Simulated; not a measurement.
# SnO: a frozen normal mode

This session takes SnO and sets out to trace the energy along mode 9.

Computed with an electronic-structure code (DFT PBEsol, scalar-relativistic, plane waves, PAW, unless a step's input says otherwise).

3 further runs of the same task are left out: 1 that didn't finish, 2 set aside as unsound or not needed.

**What is known from experiment.**

The phase meant is tetragonal SnO (α-PbO type, P4/nmm). In ¹¹⁹Sn Mössbauer spectra of a reference powder, the major doublet has a quadrupole splitting of 1.38 ± 0.01 mm/s, stable from 20 to 300 K, and an isomer shift relative to BaSnO₃ that rises on cooling to 2.85 ± 0.01 mm/s at 20 K [1].

Resistivity of polycrystalline powder places the insulator–metal transition near 6 GPa, or near 5 GPa in the same paper's phase diagram [5]; earlier infrared and x-ray work quoted there gives about 5 GPa at room temperature, without structural change [5]. The superconducting onset is 1.3 K at 5.8 GPa and 1.7 K at 7.9 GPa, where zero resistivity is reached at 0.8 K [5]. By the criterion of a 10% resistivity drop, Tc peaks at 1.4 K at 9.3 GPa and falls to about 0.4 K at 16.2 GPa [5].

Tauc plots give an indirect gap of 0.68 eV from photoconductance of an ALD-grown transistor channel containing minority SnO₂, and a direct gap of 2.9 eV from absorption of an ALD film [6]. The exponent printed for the direct plot is that of an indirect gap, but the result lies near the usual direct gap of about 2.7 eV.

Unintentionally doped (001) MBE films have in-plane Seebeck coefficients at room temperature of 480 ± 45 and 523 ± 7 μV/K on YSZ(001), and 616 ± 26 μV/K for a textured film on Al₂O₃(0001), at Hall hole densities of 2.5, 3.8 and 4.8 × 10¹⁸ cm⁻³ respectively [2]. This rise with hole density is the reverse of simple single-band behaviour, so the films do not form a plain doping series.

A sputtered film annealed in air shows Raman peaks at 112.1 and 211 cm⁻¹, assigned to A1g and B1g respectively [4]; the positions are as usual, but the accepted labels are the reverse.

In mixed-valence films under copper oxide, the fitted Sn²⁺ 4d5/2 and 4d3/2 levels lie at 25.6 and 26.7 eV [4]. A calculation without spin-orbit coupling gives a single 4d level, to be compared with their weighted mean, about 0.4 eV deeper than 4d5/2.

Least secure are two XPS features of a mixed SnO₂/SnO powder: an O 1s component at 530.1 eV, which overlaps strongly with that of SnO₂, and a valence-band shoulder near 2.8 eV, attributed to Sn 5s-derived states of SnO by comparison with a summed spectrum [3].

Sources

[1] "Debye Temperature Evaluation for Secondary Battery Cathode of α-SnxFe1−xOOH Nanoparticles Derived from the 57Fe- and 119Sn-Mössbauer Spectra" (2024, doi:10.3390/ijms25052488)
[2] "Plasma-assisted molecular beam epitaxy of SnO(001) films: Metastability, hole transport properties, Seebeck coefficient, and effective hole mass" (2020, arXiv:2007.13448)
[3] "Structural and electronic phase evolution of Tin dioxide" (2016, arXiv:1606.08137)
[4] "Low Temperature Processed Complementary Metal Oxide Semiconductor (CMOS) Device by Oxidation Effect from Capping Layer" (2015, doi:10.1038/srep09617)
[5] "Superconductivity in SnO: a Nonmagnetic Analog to Fe-based Superconductors?" (2010, arXiv:1009.3787)
[6] "Defect density of states of tin oxide and copper oxide p-type thin-film transistors" (2024, arXiv:2412.09533)

The runs below aren't set against these values.

## (1) The structure to begin with

Symmetry: P4/nmm, No. 129, tetragonal system. The conventional cell has a = 3.805 Å, b = 3.805 Å, c = 4.753 Å, α = 90.00°, β = 90.00°, γ = 90.00°. Sn (site symmetry 4mm) is surrounded by 4 O at 2.22 Å. O (site symmetry -4m2) is surrounded by 4 Sn at 2.22 Å.

As a file:

```xyz
4
Lattice="3.8054 0.0000 0.0000 0.0000 3.8054 0.0000 0.0000 0.0000 4.7532" Properties=species:S:1:pos:R:3 pbc="T T T"
Sn    0.0000    1.9027    1.1522
Sn    1.9027    0.0000    3.6010
O     0.0000    0.0000    0.0000
O     1.9027    1.9027    0.0000
```

It is the result of an earlier relaxation at this level (volume 17.21 Å³/atom; gap on the mesh: none (metal)).

## (2) Zero of energy

The reference gives a free energy of -13021.4214 eV, pressure -0.01 GPa, largest force 0.007 eV/Å and gap on the mesh none (metal). It was computed beforehand with the settings of the runs below.

## (3) Setting up a frozen normal mode

Mode 9 of the phonon run on this cell, counted from the lowest, is frozen in: each atom moves by x times its row below, so x is the largest displacement.

```
atom     ux     uy      uz
 Sn1  0.000  0.000   0.000
 Sn2  0.000  0.000   0.000
  O3  0.000  0.000   1.000
  O4  0.000  0.000  -1.000
```

## (4) At x = -0.120 Å

input.yaml

```yaml
crystal:
  lattice:
    - [3.8053768948, 0.0, 0.0]
    - [0.0, 3.8053768948, 0.0]
    - [0.0, 0.0, 4.7531851815]
  atoms:
    - { symbol: Sn, position: [0.0, 0.5, 0.2423986461] }
    - { symbol: Sn, position: [0.5, 0.0, 0.7576013539] }
    - { symbol: O, position: [0.0, 0.0, -0.0252462287] }
    - { symbol: O, position: [0.5, 0.5, 0.0252462287] }
basis:
  ecutwfc: 420
kpoints:
  mp_grid: { grid: [12, 12, 10] }
hamiltonian:
  xc: pbesol
scf:
  occupations: { method: gaussian, width: 0.15 }
output:
  forces: true
  stress: true
  eigenvalues: true
```

Started as:

```bash
dft run input.yaml --threads 2 --pin off --max-ram 5120MiB --backend cpu --events-out ev --progress --plain --runs-dir out
```

Log, shortened:

```text
Warning: RAYON_NUM_THREADS=2 ignored (pool sized by the plan → 2); use --threads N
[...]
Pseudopotentials: kind: paw
Pseudopotential: Sn, paw, valence charge 14, recommended cutoff 420 eV (normal), Sn.paw
Pseudopotential: O, paw, valence charge 6, recommended cutoff 420 eV (normal), O.paw
Functional definition: PBEsol
[...]
Crystal: 4 atoms, lattice volume = 68.830 Å³
Basis set: ecut = 420 eV, 1335 PW (Γ), exchange–correlation on 54×54×64 points (8 copies of the dense FFT grid, shifted against one another)
Bands: 24, of which v1, the nominal top of the filled ones, is band 20 counted from 1 (19 counted from 0)
Symmetry: 8 space group operations
Space group: Pmmn (ITA 59), of the structure as read, at distance tolerance 4.1e-5 Å
k-points: 294 of 1440
[...]
SCF iter   1: F=—  HF=-13021.347290 eV  |F-HF|=—  |Δ(HF+E_count)|=         —  Δρ=1.41e-2  dr2=1.15e-1  ethr=1.77e-3  ⟨swp⟩=5.6  Hψ=31169  notcnv=0
[...]
SCF iter   7: F=-13021.320104 eV  HF=-13021.320104 eV  |F-HF|=1.87e-9  |Δ(HF+E_count)|=   3.51e-7  Δρ=6.14e-6  dr2=3.13e-8  ethr=2.50e-10  ⟨swp⟩=6.6  Hψ=32576  notcnv=0
[...]
SCF converged after 7 iterations
Free energy (F): -13021.320104 eV
[...]
E sigma→0 (E₀):  -13021.319180 eV
Entropy (-TS):   -0.001848 eV (-0.462 meV/atom)
Fermi energy:    10.141164 eV
[...]
--- Forces (eV/Å), atoms counted from 1 ---
  atom   1  Sn     0.00000000     0.00000000     0.15885623
  atom   2  Sn     0.00000000     0.00000000    -0.15885623
  atom   3  O      0.00000000     0.00000000     0.84628190
  atom   4  O      0.00000000     0.00000000    -0.84628190
[...]
--- Stress (GPa, compression-positive) ---
        4.168946       0.000000       0.000000
        0.000000      -3.120923       0.000000
        0.000000       0.000000       0.488220
  P = ⅓ Tr σ = 0.5121 GPa (5.121 kbar)
--- Band table (eV; the first three rows and the last of 294) ---
  k-point 0: bands = ["-11.9070", "-11.4912", "-11.4423", "-11.4418", "-11.3924", "-11.3889", "-11.3306", "-11.3288", "-11.3086", "-11.3043", "-10.0582", "-7.4113", "2.4962", "3.2362", "3.5907", "3.8935", "6.5291", "6.5301", "7.1041", "10.0498", "12.2427", "14.5102", "14.5974", "14.8023"]
[...]
```

It took 6.3 s on 2 threads of Intel Xeon 6975P-C (Granite Rapids), shared host; peak memory 0.64 GiB.

## (5) Point x = 0.090 Å

input.yaml: that of step 4 with these lines changed.

```diff
@@ -8,4 +8,4 @@
     - { symbol: Sn, position: [0.5, 0.0, 0.7576013539] }
-    - { symbol: O, position: [0.0, 0.0, -0.0252462287] }
-    - { symbol: O, position: [0.5, 0.5, 0.0252462287] }
+    - { symbol: O, position: [0.0, 0.0, 0.0189346715] }
+    - { symbol: O, position: [0.5, 0.5, -0.0189346715] }
 basis:
```

Started as:

```bash
dft run input.yaml --threads 2 --pin off --max-ram 5120MiB --backend cpu --events-out ev --progress --plain --runs-dir out
```

Log, shortened:

```text
[...]
SCF converged after 7 iterations
Free energy (F): -13021.364489 eV
[...]
E sigma→0 (E₀):  -13021.363583 eV
Entropy (-TS):   -0.001811 eV (-0.453 meV/atom)
Fermi energy:    10.147241 eV
[...]
--- Forces (eV/Å), atoms counted from 1 ---
  atom   1  Sn     0.00000000     0.00000000     0.09347277
  atom   2  Sn     0.00000000     0.00000000    -0.09347277
  atom   3  O      0.00000000     0.00000000    -0.63337937
  atom   4  O      0.00000000     0.00000000     0.63337937
[...]
--- Stress (GPa, compression-positive) ---
       -2.431064       0.000000       0.000000
        0.000000       3.002282       0.000000
        0.000000       0.000000       0.273990
  P = ⅓ Tr σ = 0.2817 GPa (2.817 kbar)
--- Band table (eV; the first three rows and the last of 294) ---
  k-point 0: bands = ["-11.8947", "-11.4651", "-11.4391", "-11.4386", "-11.3902", "-11.3839", "-11.3283", "-11.3247", "-11.3046", "-11.3012", "-10.0826", "-7.4034", "2.4625", "3.2323", "3.6292", "3.8562", "6.5540", "6.6325", "7.0671", "10.0603", "12.2346", "14.5338", "14.5994", "14.7529"]
[...]
```

Run time: 6.1 s. Hardware: 2 threads of Intel Xeon 6975P-C (Granite Rapids), shared host; peak memory 0.63 GiB.

## (6) A further run, with the input changed

input.yaml: that of step 5 with these lines changed.

```diff
@@ -17,6 +17,7 @@
 scf:
-  occupations: { method: gaussian, width: 0.15 }
+  occupations: { method: fermi_dirac, width: 2.0 }
+  max_iter: 60
 output:
   forces: true
+  eigenvalues: true
   stress: true
-  eigenvalues: true
```

Started as:

```bash
dft run input.yaml --threads 2 --pin off --max-ram 5120MiB --backend cpu --events-out ev --progress --plain --runs-dir out
```

Log, shortened:

```text
Warning: RAYON_NUM_THREADS=2 ignored (pool sized by the plan → 2); use --threads N
band count auto-derived: 56 (N_el = 40.0; filled up to band 20; 24 by the electrons, moments and atoms)
[...]
[... 4 set-up lines as earlier in the session ...]
[...]
Crystal: 4 atoms, lattice volume = 68.830 Å³
Basis set: ecut = 420 eV, 1335 PW (Γ), exchange–correlation on 54×54×64 points (8 copies of the dense FFT grid, shifted against one another)
Bands: 56, of which v1, the nominal top of the filled ones, is band 20 counted from 1 (19 counted from 0)
[... 2 set-up lines as earlier in the session ...]
k-points: 294 of 1440
[...]
SCF iter   1: F=—  HF=-13029.361946 eV  |F-HF|=—  |Δ(HF+E_count)|=         —  Δρ=4.76e-2  dr2=2.06e0  ethr=1.77e-3  ⟨swp⟩=11.5  Hψ=100713  notcnv=0
[...]
SCF iter   8: F=-13028.943439 eV  HF=-13028.943439 eV  |F-HF|=3.65e-9  |Δ(HF+E_count)|=   8.86e-8  Δρ=3.88e-6  dr2=1.22e-8  ethr=2.50e-10  ⟨swp⟩=9.2  Hψ=63591  notcnv=0
[...]
SCF converged after 8 iterations
Free energy (F): -13028.943439 eV
[...]
E sigma→0 (E₀):  -13019.825006 eV
Entropy (-TS):   -18.236867 eV (-4559.217 meV/atom)
Fermi energy:    9.999846 eV
[...]
--- Forces (eV/Å), atoms counted from 1 ---
  atom   1  Sn     0.00000000     0.00000000     2.13415362
  atom   2  Sn     0.00000000     0.00000000    -2.13415362
  atom   3  O      0.00000000     0.00000000    -0.31200221
  atom   4  O      0.00000000     0.00000000     0.31200221
[...]
--- Stress (GPa, compression-positive) ---
       16.516890       0.000000       0.000000
        0.000000      22.426475       0.000000
        0.000000       0.000000      16.439519
  P = ⅓ Tr σ = 18.4610 GPa (184.610 kbar)
--- Band table (eV; the first three rows and the last of 294) ---
[...]
```

Run time: 13 s. Hardware: 2 threads of Intel Xeon 6975P-C (Granite Rapids), shared host; peak memory 0.98 GiB.

## (7) Checking the result

The program finished normally. It gives a pressure of 18 GPa, far from the sound run.

Look at the input: scf.occupations.method is fermi_dirac; scf.occupations.width is 2.0. The width is far wider than usual, so occupations near the Fermi level are blurred and the entropy term grows. A Fermi-Dirac width of 2 eV is an electron temperature of 23200 K.

To undo it: set scf.occupations.method to gaussian and scf.occupations.width to 0.15.

| run | ending | energy change | pressure (GPa) | gap (eV) | force (eV/Å) | cycles | time |
| --- | --- | --- | --- | --- | --- | --- | --- |
| step 5 | converged | 0 | 0.3 | 0.00 | 0.63 | 7 | 6.1 s |
| altered | converged | +384.6 meV/atom (σ→0) | 18.5 | 0.00 | 2.13 | 8 | 13 s |

Changing the smearing moves the energy by +384.6 meV/atom (σ→0 values), and the pressure goes from 0.3 to 18.5 GPa and the largest force goes from 0.63 to 2.13 eV/Å. Cost: 8 SCF cycles against 7, 13 s against 6.1 s.

## (8) x = -0.060 Å

input.yaml: that of step 5 with these lines changed.

```diff
@@ -8,4 +8,4 @@
     - { symbol: Sn, position: [0.5, 0.0, 0.7576013539] }
-    - { symbol: O, position: [0.0, 0.0, 0.0189346715] }
-    - { symbol: O, position: [0.5, 0.5, -0.0189346715] }
+    - { symbol: O, position: [0.0, 0.0, -0.0126231143] }
+    - { symbol: O, position: [0.5, 0.5, 0.0126231143] }
 basis:
```

Started as:

```bash
dft run input.yaml --threads 2 --pin off --max-ram 5120MiB --backend cpu --events-out ev --progress --plain --runs-dir out
```

Log, shortened:

```text
[...]
SCF converged after 7 iterations
Free energy (F): -13021.396132 eV
[...]
E sigma→0 (E₀):  -13021.395240 eV
Entropy (-TS):   -0.001784 eV (-0.446 meV/atom)
Fermi energy:    10.151567 eV
[...]
--- Forces (eV/Å), atoms counted from 1 ---
  atom   1  Sn     0.00000000     0.00000000     0.04579319
  atom   2  Sn     0.00000000     0.00000000    -0.04579319
  atom   3  O      0.00000000     0.00000000     0.42153701
  atom   4  O      0.00000000     0.00000000    -0.42153701
[...]
--- Stress (GPa, compression-positive) ---
        1.920970       0.000000       0.000000
        0.000000      -1.684815       0.000000
        0.000000       0.000000       0.115319
  P = ⅓ Tr σ = 0.1172 GPa (1.172 kbar)
--- Band table (eV; the first three rows and the last of 294) ---
  k-point 0: bands = ["-11.8858", "-11.4458", "-11.4366", "-11.4363", "-11.3885", "-11.3802", "-11.3267", "-11.3219", "-11.3014", "-11.2991", "-10.1004", "-7.3974", "2.4383", "3.2296", "3.6675", "3.8187", "6.5713", "6.7283", "7.0196", "10.0677", "12.2287", "14.5611", "14.6006", "14.7072"]
[...]
```

Wall time 6 s (2 threads of Intel Xeon 6975P-C (Granite Rapids), shared host); peak memory 0.64 GiB.

## (9) Changing settings: mp_grid.shift [0.5, 0.5, 0.5]

input.yaml: that of step 8 with these lines changed.

```diff
@@ -13,3 +13,3 @@
 kpoints:
-  mp_grid: { grid: [12, 12, 10] }
+  mp_grid: { grid: [12, 12, 10], shift: [0.5, 0.5, 0.5] }
 hamiltonian:
@@ -20,3 +20,3 @@
   forces: true
+  eigenvalues: true
   stress: true
-  eigenvalues: true
```

Started as:

```bash
dft run input.yaml --threads 2 --pin off --max-ram 5120MiB --backend cpu --events-out ev --progress --plain --runs-dir out
```

Log, shortened:

```text
Warning: RAYON_NUM_THREADS=2 ignored (pool sized by the plan → 2); use --threads N
[...]
[... 4 set-up lines as earlier in the session ...]
[...]
Crystal: 4 atoms, lattice volume = 68.830 Å³
Basis set: ecut = 420 eV, 1335 PW (Γ), exchange–correlation on 54×54×64 points (8 copies of the dense FFT grid, shifted against one another)
Bands: 24, of which v1, the nominal top of the filled ones, is band 20 counted from 1 (19 counted from 0)
[... 2 set-up lines as earlier in the session ...]
k-points: 180 of 1440
[...]
SCF iter   1: F=—  HF=-13021.423352 eV  |F-HF|=—  |Δ(HF+E_count)|=         —  Δρ=1.41e-2  dr2=1.14e-1  ethr=1.77e-3  ⟨swp⟩=5.5  Hψ=19144  notcnv=0
[...]
SCF iter   6: F=-13021.396275 eV  HF=-13021.396275 eV  |F-HF|=2.16e-8  |Δ(HF+E_count)|=   1.76e-6  Δρ=1.18e-5  dr2=9.52e-8  ethr=2.50e-10  ⟨swp⟩=4.0  Hψ=18846  notcnv=0
[...]
SCF converged after 6 iterations
Free energy (F): -13021.396275 eV
[...]
E sigma→0 (E₀):  -13021.395235 eV
Entropy (-TS):   -0.002080 eV (-0.520 meV/atom)
Fermi energy:    10.141310 eV
[...]
--- Forces (eV/Å), atoms counted from 1 ---
  atom   1  Sn     0.00000000     0.00000000     0.04959929
  atom   2  Sn     0.00000000     0.00000000    -0.04959929
  atom   3  O      0.00000000     0.00000000     0.42155664
  atom   4  O      0.00000000     0.00000000    -0.42155664
[...]
--- Stress (GPa, compression-positive) ---
        1.900525       0.000000       0.000000
        0.000000      -1.703288       0.000000
        0.000000       0.000000       0.116081
  P = ⅓ Tr σ = 0.1044 GPa (1.044 kbar)
--- Band table (eV; the first three rows and the last of 180) ---
[... band rows left out ...]
[...]
```

Wall time 3.6 s (2 threads of Intel Xeon 6975P-C (Granite Rapids), shared host); peak memory 0.52 GiB.

| run | ending | energy change | pressure (GPa) | gap (eV) | force (eV/Å) | cycles | time |
| --- | --- | --- | --- | --- | --- | --- | --- |
| step 8 | converged | 0 | 0.1 | 0.00 | 0.42 | 7 | 6 s |
| variant | converged | 0.0 meV/atom | 0.1 | 0.00 | 0.42 | 6 | 3.6 s |

Changing the k-point mesh hardly moves the energy: 0.0 meV/atom. Cost: 6 SCF cycles against 7, 3.6 s against 6 s.

## (10) At x = 0.030 Å

input.yaml: that of step 8 with these lines changed.

```diff
@@ -8,4 +8,4 @@
     - { symbol: Sn, position: [0.5, 0.0, 0.7576013539] }
-    - { symbol: O, position: [0.0, 0.0, -0.0126231143] }
-    - { symbol: O, position: [0.5, 0.5, 0.0126231143] }
+    - { symbol: O, position: [0.0, 0.0, 0.0063115572] }
+    - { symbol: O, position: [0.5, 0.5, -0.0063115572] }
 basis:
```

Started as:

```bash
dft run input.yaml --threads 2 --pin off --max-ram 5120MiB --backend cpu --events-out ev --progress --plain --runs-dir out
```

Log, shortened:

```text
[...]
SCF converged after 7 iterations
Free energy (F): -13021.415091 eV
[...]
E sigma→0 (E₀):  -13021.414208 eV
Entropy (-TS):   -0.001767 eV (-0.442 meV/atom)
Fermi energy:    10.154160 eV
[...]
--- Forces (eV/Å), atoms counted from 1 ---
  atom   1  Sn     0.00000000     0.00000000     0.01679215
  atom   2  Sn     0.00000000     0.00000000    -0.01679215
  atom   3  O      0.00000000     0.00000000    -0.21053665
  atom   4  O      0.00000000     0.00000000     0.21053665
[...]
--- Stress (GPa, compression-positive) ---
       -0.880246       0.000000       0.000000
        0.000000       0.917669       0.000000
        0.000000       0.000000       0.017801
  P = ⅓ Tr σ = 0.0184 GPa (0.184 kbar)
--- Band table (eV; the first three rows and the last of 294) ---
  k-point 0: bands = ["-11.8805", "-11.4351", "-11.4350", "-11.4339", "-11.3876", "-11.3780", "-11.3257", "-11.3203", "-11.2992", "-11.2981", "-10.1113", "-7.3938", "2.4237", "3.2280", "3.7056", "3.7812", "6.5817", "6.8155", "6.9617", "10.0722", "12.2252", "14.5920", "14.6013", "14.6651"]
[...]
```

It took 5.9 s on 2 threads of Intel Xeon 6975P-C (Granite Rapids), shared host; peak memory 0.64 GiB.

## (11) At x = 0.105 Å

input.yaml: that of step 10 with these lines changed.

```diff
@@ -8,4 +8,4 @@
     - { symbol: Sn, position: [0.5, 0.0, 0.7576013539] }
-    - { symbol: O, position: [0.0, 0.0, 0.0063115572] }
-    - { symbol: O, position: [0.5, 0.5, -0.0063115572] }
+    - { symbol: O, position: [0.0, 0.0, 0.0220904501] }
+    - { symbol: O, position: [0.5, 0.5, -0.0220904501] }
 basis:
```

Started as:

```bash
dft run input.yaml --threads 2 --pin off --max-ram 5120MiB --backend cpu --events-out ev --progress --plain --runs-dir out
```

Log, shortened:

```text
Warning: RAYON_NUM_THREADS=2 ignored (pool sized by the plan → 2); use --threads N
[...]
[... 4 set-up lines as earlier in the session ...]
[...]
Crystal: 4 atoms, lattice volume = 68.830 Å³
Basis set: ecut = 420 eV, 1335 PW (Γ), exchange–correlation on 54×54×64 points (8 copies of the dense FFT grid, shifted against one another)
Bands: 24, of which v1, the nominal top of the filled ones, is band 20 counted from 1 (19 counted from 0)
[... 2 set-up lines as earlier in the session ...]
k-points: 294 of 1440
[...]
SCF iter   1: F=—  HF=-13021.370950 eV  |F-HF|=—  |Δ(HF+E_count)|=         —  Δρ=1.41e-2  dr2=1.14e-1  ethr=1.77e-3  ⟨swp⟩=5.5  Hψ=31224  notcnv=0
[...]
SCF iter   7: F=-13021.343893 eV  HF=-13021.343893 eV  |F-HF|=1.15e-9  |Δ(HF+E_count)|=   3.44e-7  Δρ=6.15e-6  dr2=3.06e-8  ethr=2.50e-10  ⟨swp⟩=6.5  Hψ=32581  notcnv=0
[...]
SCF converged after 7 iterations
Free energy (F): -13021.343893 eV
[...]
E sigma→0 (E₀):  -13021.342979 eV
Entropy (-TS):   -0.001829 eV (-0.457 meV/atom)
Fermi energy:    10.144423 eV
[...]
--- Forces (eV/Å), atoms counted from 1 ---
  atom   1  Sn     0.00000000     0.00000000     0.12402600
  atom   2  Sn     0.00000000     0.00000000    -0.12402600
  atom   3  O      0.00000000     0.00000000    -0.73969229
  atom   4  O      0.00000000     0.00000000     0.73969229
[...]
--- Stress (GPa, compression-positive) ---
       -2.782968       0.000000       0.000000
        0.000000       3.574462       0.000000
        0.000000       0.000000       0.374581
  P = ⅓ Tr σ = 0.3887 GPa (3.887 kbar)
--- Band table (eV; the first three rows and the last of 294) ---
[... band rows left out ...]
[...]
```

Run time: 6 s. Hardware: 2 threads of Intel Xeon 6975P-C (Granite Rapids), shared host; peak memory 0.63 GiB.

[end of part 1 of 2]
